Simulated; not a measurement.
# Ge on Ta (100), part 2 of 3

This session takes Ta and sets out to compare the adsorption sites of Ge.

DFT PBEsol, scalar-relativistic, plane waves, PAW. The steps go on from the part before.

**3. Ge at the bridge (Ta-Ta) site**

input.yaml

```yaml
crystal:
  lattice:
    - [3.2805195243, 0.0, 0.0]
    - [0.0, 3.2805195243, 0.0]
    - [0.0, 0.0, 25.5610390486]
  atoms:
    - { symbol: Ta, position: [0.5, 0.5, 0.3325373427] }
    - { symbol: Ta, position: [0.0, 0.0, 0.3967076512] }
    - { symbol: Ta, position: [0.5, 0.5, 0.4611411134] }
    - { symbol: Ta, position: [0.0, 0.0, 0.5263369571] }
    - { symbol: Ta, position: [0.5, 0.5, 0.5815099125] }
    - { symbol: Ge, position: [0.0, 0.5, 0.6754028092] }
basis:
  ecutwfc: 420
kpoints:
  mp_grid: { grid: [9, 9, 1] }
hamiltonian:
  xc: pbesol
scf:
  occupations: { method: gaussian, width: 0.1 }
output:
  forces: true
  eigenvalues: true
  write_density: true
  write_potential: true
  elf: true
  volumetric_format: npy
relax:
  adjacent_minimum: "off"
  f_tol: 0.03
  max_steps: 70
  constraints: [{ sites: [0, 1] }]
efield:
  axis: 3
  dipole_correction: true
  ramp_width: 0.04
```

The run is started by

```bash
$ dft run input.yaml --threads 1 --pin off --max-ram 2560MiB --backend cpu --events-out ev --progress --plain --runs-dir out
```

The program printed:

```text
Warning: RAYON_NUM_THREADS=1 ignored (pool sized by the plan → 1); use --threads N
Engine: dft, x86_64-unknown-linux-gnu
Pseudopotentials: kind: paw
Pseudopotential: Ta, paw, valence charge 13, recommended cutoff 420 eV (normal), Ta.paw
Pseudopotential: Ge, paw, valence charge 14, recommended cutoff 420 eV (normal), Ge.paw
Functional definition: PBEsol
  exchange = pbesol_x
  correlation = pbesol_c
Crystal: 6 atoms, lattice volume = 275.083 Å³
Basis set: ecut = 420 eV, 5421 PW (Γ), exchange–correlation on 48×48×360 points (8 copies of the dense FFT grid, shifted against one another)
Bands: 48, of which v1, the nominal top of the filled ones, is band 40 counted from 1 (39 counted from 0)
Symmetry: 4 space group operations
Space group: Pmm2 (ITA 25), of the structure as read, at distance tolerance 6.5e-5 Å
k-points: 25 of 81
Non-local potential: Ta, projectors of the file, l = 0: 3, l = 1: 2, l = 2: 2, l = 3: 1
Non-local potential: Ge, projectors of the file, l = 0: 2, l = 1: 2, l = 2: 3, l = 3: 1
PAW form: soft (Blöchl's): semilocal exchange-correlation on the pseudo side does not see the compensation charge
PAW frozen core: Ta, regenerated for the run's functional, and the local potential with it (the file was generated under x = pbe(κ = 0.804, μ = 0.2195149727645171), c = pbe(β = 0.06672455060314922))
PAW frozen core: Ge, regenerated for the run's functional, and the local potential with it (the file was generated under x = pbe(κ = 0.804, μ = 0.2195149727645171), c = pbe(β = 0.06672455060314922))
PAW one-centre angular grid: Ta, 590 points (default); XC on 64 Gauss nodes
PAW one-centre angular grid: Ge, 590 points (default); XC on 64 Gauss nodes
Initial density: superposition of atomic densities (neutral atoms: chi_scale 0, normalization atom), corrected by the library's trained network
Initial wavefunctions: pseudopotential atomic-orbital guess
Functional: x = pbesol(κ = 0.804, μ = 0.12345679012345678), c = pbesol(β = 0.046)
SCF iter   1: F=—  HF=-53282.139825 eV  |F-HF|=—  |Δ(HF+E_count)|=         —  Δρ=7.69e-3  dr2=3.58e0  ethr=1.77e-3  p=-0.082 e·Å  D=-5.42e-2 V/Å  ΔV_dip=1.39 eV  dr2_dipole=1.57e-2  V_vac-E_F(+/−)=5.65/4.27 eV  ⟨swp⟩=8.4  Hψ=5688  notcnv=0
efield: sawtooth ramp at fractional position 0.9840 (placed from the atoms, in the widest stretch of the axis that holds none; the zero of the levels goes with the place), width 0.0400; the density the first Hamiltonian is built on has a dipole p = -0.082 e·Å; the dipole correction subtracts the counter field D = -5.42e-2 V/Å, which shifts the + side's vacuum level by +1.39 eV against the − side's; the planar-averaged density in the ramp window peaks in size at 4.7e-5 e/Å³
preconditioner: auto → LDOS  [metal: Δε(μ)=0.030 eV  Ē_g=4.131 eV  σ=0.100 eV  W_gap=0.17  n_scr=54 (ndim 8)  ℏωp=12.1 eV  f_vac=0.513  D(μ)=5.32/eV (n_scr^D=14)  β→1.0]
SCF iter   2: F=—  HF=-53282.045770 eV  |F-HF|=—  |Δ(HF+E_count)|=   9.41e-2  Δρ=5.17e-3  dr2=8.64e-1  ethr=1.77e-3  p=-0.066 e·Å  D=-4.32e-2 V/Å  ΔV_dip=1.10 eV  dr2_dipole=6.39e-2  V_vac-E_F(+/−)=5.06/3.96 eV  ⟨swp⟩=2.9  Hψ=1661  notcnv=0  defer=55
SCF iter   3: F=—  HF=-53282.009579 eV  |F-HF|=—  |Δ(HF+E_count)|=   3.62e-2  Δρ=1.12e-3  dr2=4.38e-2  ethr=1.09e-3  p=-0.056 e·Å  D=-3.67e-2 V/Å  ΔV_dip=0.94 eV  dr2_dipole=1.06e-6  V_vac-E_F(+/−)=5.07/4.13 eV  ⟨swp⟩=2.2  Hψ=1349  notcnv=0  defer=55
SCF iter   4: F=—  HF=-53282.009730 eV  |F-HF|=—  |Δ(HF+E_count)|=   1.51e-4  Δρ=3.64e-4  dr2=2.22e-3  ethr=5.55e-5  p=-0.054 e·Å  D=-3.54e-2 V/Å  ΔV_dip=0.90 eV  dr2_dipole=5.54e-4  V_vac-E_F(+/−)=5.01/4.10 eV  ⟨swp⟩=1.6  Hψ=1271  notcnv=0  defer=50
SCF iter   5: F=—  HF=-53282.009675 eV  |F-HF|=—  |Δ(HF+E_count)|=   5.47e-5  Δρ=1.16e-4  dr2=1.82e-4  ethr=2.81e-6  p=-0.051 e·Å  D=-3.37e-2 V/Å  ΔV_dip=0.86 eV  dr2_dipole=6.44e-5  V_vac-E_F(+/−)=4.98/4.12 eV  ⟨swp⟩=2.4  Hψ=1570  notcnv=0  defer=50
SCF iter   6: F=-53282.009684 eV  HF=-53282.009684 eV  |F-HF|=2.13e-7  |Δ(HF+E_count)|=   8.82e-6  Δρ=3.59e-5  dr2=7.01e-6  ethr=2.85e-8  p=-0.051 e·Å  D=-3.38e-2 V/Å  ΔV_dip=0.86 eV  dr2_dipole=8.26e-8  V_vac-E_F(+/−)=4.98/4.12 eV  ⟨swp⟩=23.4  Hψ=13233  notcnv=0
SCF 1 converged in 6 iterations: F = -53282.009684 eV  dr2 = 7.01e-6
relax step   1: F+E_penalty+E_count = -53282.00968371 eV  Δ(F+E_penalty+E_count) = +0.000e0 eV  max|allowed force component| = 1.572e0 eV/Å  Δτ_max = 0.0000 Å  (6 SCF iters, dr2 threshold 2.25e-5 eV, accepted)
[... 12 lines left out ...]
relax step   2: F+E_penalty+E_count = -53282.17950221 eV  Δ(F+E_penalty+E_count) = -1.698e-1 eV  max|allowed force component| = 5.639e-1 eV/Å  Δτ_max = 0.1926 Å  (6 SCF iters, dr2 threshold 1.00e-4 eV, accepted)
[... 10 lines left out ...]
relax step   3: F+E_penalty+E_count = -53282.21033490 eV  Δ(F+E_penalty+E_count) = -3.083e-2 eV  max|allowed force component| = 1.663e-1 eV/Å  Δτ_max = 0.1536 Å  (5 SCF iters, dr2 threshold 1.99e-5 eV, accepted)
[... 9 lines left out ...]
relax step   4: F+E_penalty+E_count = -53282.21363266 eV  Δ(F+E_penalty+E_count) = -3.298e-3 eV  max|allowed force component| = 4.260e-2 eV/Å  Δτ_max = 0.0462 Å  (6 SCF iters, dr2 threshold 2.40e-6 eV, accepted)
[... 9 lines left out ...]
relax step   5: F+E_penalty+E_count = -53282.21373233 eV  Δ(F+E_penalty+E_count) = -9.967e-5 eV  max|allowed force component| = 1.167e-2 eV/Å  Δτ_max = 0.0083 Å  (6 SCF iters, accepted)
WARN: The output density's exchange-correlation potential varies sharply where the density is thin. Do not read a vacuum level from v_tot or v_xc, or from such a field of the output density. On a cell that repeats whose density bears no net charge and no dipole along the vacuum's axis use v_es (v_loc + v_h of the components); under efield.dipole_correction with no amplitude use v_es + v_field, which holds any external_charges[].barrier, or the levels of the report's work_function block, which leave it out; under a non-zero efield.amplitude the vacuum is tilted and has no level; on a cell that repeats and bears such a dipole with no correction it is tilted too, and efield.dipole_correction with no amplitude gives each side of its ramp a level where efield: is served; in a cell that repeats whose density bears a net charge (total_charge, or a fill off its count) it is curved and has none; of a slab under crystal.periodic whose density bears no net charge use v_es, which has a level on each side, short of where the two are joined; of another it falls or rises all the way out and has none; of a slab beside external_charges read slab_vacuum_level instead, which it has where they leave it neutral. The grid or the basis barely resolves most such structure, and the values can differ between equally converged runs; as a rule a tighter scf.convergence.dr2_threshold does not remove it. Where the density itself ripples (under the LDA too) a higher basis.ecutwfc lessens it. The files hold the spikes' plane waves up to the density's cutoff. Files: v_tot_of_output_density and the like, and their columns of v_z.tsv (output.write_potential); v_xc_of_output_density and the like, and their columns of v_comp_z.tsv (output.write_potential_components). Measured: with its Gaussian average of σ = 0.25 Å subtracted twice, the exchange-correlation potential is over 0.1 eV at 6 of the grid points where the equally averaged density (valence and model cores) is under 1e-3 e/Å³, and 0.116 eV at the most among them, at an averaged density of 8.3e-9 e/Å³. The input density's (outcome.potential() and, of a run that writes arrays, v_tot and v_xc) is over 0.1 eV, so measured, at 9 points of its own thin density, 0.123 eV at the most. See output.write_potential in the manual, Limitations
SCF converged after 6 iterations
Free energy (F): -53282.213732 eV
Harris-Foulkes:  -53282.213732 eV  (|F-HF|=5.33e-9)
Internal energy: -53282.185581 eV  (E = F + TS)
E sigma→0 (E₀):  -53282.199657 eV
Entropy (-TS):   -0.028151 eV (-4.692 meV/atom)
Fermi energy:    4.246800 eV
Dipole field:    D = -0.030179 V/Å  (p = -0.045878 e·Å, saw-weighted, corrected)
Work function:   Φ+ = 4.8612 eV   Φ− = 4.0898 eV
Levels:          The Fermi level and band energies are counted from a zero that moves with the ramp; work functions are not
--- Per-component energies (eV) ---
  E_band       = -1670.387430
  E_kinetic    = 1934.525969
  E_local      = -86674.863800  (includes V_loc(G=0)·N_el)
  E_nonlocal   = 505.030458
  E_hartree    = 42262.001094
  E_xc         = -1154.649240
  E_vxc        = -1076.751529  (∫ρ·V_xc dr)
  E_paw        = -43337.905330  (= ΣΔE_a)
  E_vpaw       = -881.883436  (= ΣTr[D̂ρ^β])
  E_aug_tail   = 0.001013  (compensation charges beyond the density's cutoff)
  E_efield     = 0.000692  (sawtooth field / dipole correction)
  E_vefield    = -0.435336  (∫n·V_field dr)
  E_ewald      = 33181.687393
  E_core_change = 1.986169  (= ΣΔE_core)
  E_smearing   = -0.028151  (= −TS)
  E_closure    = 0.000000  (closes the sum)
  Σ components = -53282.213732   (vs F -53282.213732, Δ=0.00e0)
--- Forces (eV/Å), atoms counted from 1 ---
  atom   1  Ta     0.00000000     0.00000000     1.51854823
  atom   2  Ta    -0.00000000     0.00000000    -1.52829137
  atom   3  Ta     0.00000000     0.00000000     0.00360765
  atom   4  Ta     0.00000000     0.00000000     0.01167136
  atom   5  Ta    -0.00000000     0.00000000    -0.00569105
  atom   6  Ge     0.00000000     0.00000000     0.00017446
  max |Σ_I F_I| component: 1.93e-5 eV/Å
--- Band table (eV; the first three rows and the last of 25) ---
  k-point 0: bands = ["-63.8858", "-63.1420", "-62.9229", "-62.8064", "-62.6368", "-30.4509", "-30.2881", "-30.2866", "-29.7933", "-29.7900", "-29.7243", "-29.6906", "-29.5187", "-29.5032", "-29.3779", "-29.1539", "-29.1428", "-28.9983", "-28.8717", "-28.8572", "-20.0542", "-19.9925", "-19.9895", "-19.9458", "-19.9454", "-5.2237", "-3.1984", "-1.6107", "0.1647", "0.3969", "0.5826", "1.1079", "1.2540", "2.8552", "3.9249", "4.1799", "4.6092", "4.7068", "4.7119", "4.8751", "4.9927", "5.1894", "5.2200", "5.3617", "5.7055", "6.5529", "6.6829", "7.1832"]
[... 3 lines left out ...]
--- Relaxed structure (5 steps of the walk, 5 accepted, 0 SCFs on fresh bases) ---
  F+E_penalty+E_count = -53282.21373233 eV   max|allowed force component| = 1.167e-2 eV/Å
  atoms:
    - { symbol: Ta, position: [0.5, 0.5, 0.33253734270000007] }
    - { symbol: Ta, position: [0.0, 0.0, 0.39670765120000007] }
    - { symbol: Ta, position: [0.5, 0.5, 0.4607840417163141] }
    - { symbol: Ta, position: [-7.888535360818823e-19, 0.0, 0.5257290194913786] }
    - { symbol: Ta, position: [0.5, 0.5, 0.5851636430277879] }
    - { symbol: Ge, position: [-1.1133441564659688e-17, 0.5, 0.6668227147579285] }
```

Wall time 2 min (1 thread of Intel Xeon Platinum 8375C at 2.90GHz (Ice Lake), shared host); peak memory 0.66 GiB.

Relaxation path:

```
step  E - E(step 1) (eV/cell)  largest force component (eV/Å)
   1                   0.0000                          1.5724
   2                  -0.1698                          0.5639
   3                  -0.2007                          0.1663
   4                  -0.2039                          0.0426
   5                  -0.2040                          0.0117
```

Step 1 is the start.

Read from this run: work function 4.86 eV (top face), 4.09 eV (bottom face); dipole along +c -0.046 e·Å per cell.

Plane-averaged electrostatic potential energy of an electron across the slab, counted from the Fermi level:

z (Å), V (eV) and a bar:
```
     2.56       4.09 #############################
     2.84       4.09 #############################
     3.41       4.09 #############################
     3.69       4.09 #############################
     4.26       4.09 #############################
     4.54       4.08 #############################
     5.11       4.06 #############################
     5.40       4.03 #############################
     5.96       3.89 ############################
     6.25       3.72 ############################
     6.82       2.87 ###########################
     7.10       1.90 #########################
     7.67      -3.01 #################
     7.95      -7.49 ##########
     8.52     -13.91 
     8.80     -11.98 ###
     9.37      -7.43 ##########
     9.66      -9.26 #######
     9.94     -12.47 ##
    10.51     -10.81 #####
    10.79      -7.96 ##########
    11.36     -10.18 ######
    11.64     -13.05 #
    12.21      -9.88 ######
    12.50      -7.34 ###########
    13.06     -10.46 ######
    13.35     -13.13 #
    13.92     -10.14 ######
    14.20      -9.10 ########
    14.77     -13.35 #
    15.05     -13.45 #
    15.62      -5.04 ##############
    15.90      -1.60 ####################
    16.19      -1.15 ####################
    16.76      -6.12 ############
    17.04      -7.19 ###########
    17.61      -2.98 #################
    17.89       0.66 #######################
    18.46       3.92 ############################
    18.74       4.41 #############################
    19.31       4.76 ##############################
    19.60       4.81 ##############################
    20.16       4.85 ##############################
    20.45       4.86 ##############################
    21.02       4.86 ##############################
    21.30       4.86 ##############################
    21.87       4.86 ##############################
    22.15       4.86 ##############################
    22.72       4.86 ##############################
    23.00       4.86 ##############################
```

Density in a lattice plane of the grid's cell (edges 3.28 and 25.56 Å, at 0.500 of the third edge), which holds Ta and Ge.

Ten even steps from '0' (-0.01 e/Å³) to '9' (8.68 e/Å³):
```
000000
000000
000000
000000
000000
000000
910001
003530
000100
000000
003430
000000
002420
000100
000000
000000
000000
000000
000000
000000
```
Columns run along the first of these edges and rows up along the second, over one cell in 6 and 20 even steps from the bottom left corner. Atoms in the plane (fractional): Ta at (0.50, 0.33), Ta at (0.50, 0.46), Ta at (0.50, 0.59), Ge at (1.00, 0.67).

ELF in the same plane.

Ten even steps from ' ' (0.00) to '@' (0.69):
```
            
            
            
            
**==..  ..==
##%%%%--%%%%
..++##++##++
**::@@##@@::
##**==++==**
##++::::::++
**::@@++@@::
++####++####
@@--@@@@@@--
--..++%%++..
::::::::::::
            
            
            
            
            
```
Columns run along the first of these edges and rows up along the second, over one cell in 6 and 20 even steps from the bottom left corner. Atoms in the plane (fractional): Ta at (0.50, 0.33), Ta at (0.50, 0.46), Ta at (0.50, 0.59), Ge at (1.00, 0.67).

Both are smooth fields of the valence electrons: close to the nuclei they are not physical.

Outside the cores ELF peaks at 0.78 beside Ge, off the lines to its neighbours, 1.3 Å from Ge; 0.66 between the atoms, 1.7 Å from Ta; 0.63 on the Ta–Ta line, 1.7 Å from Ta.

[end of part 2 of 3]
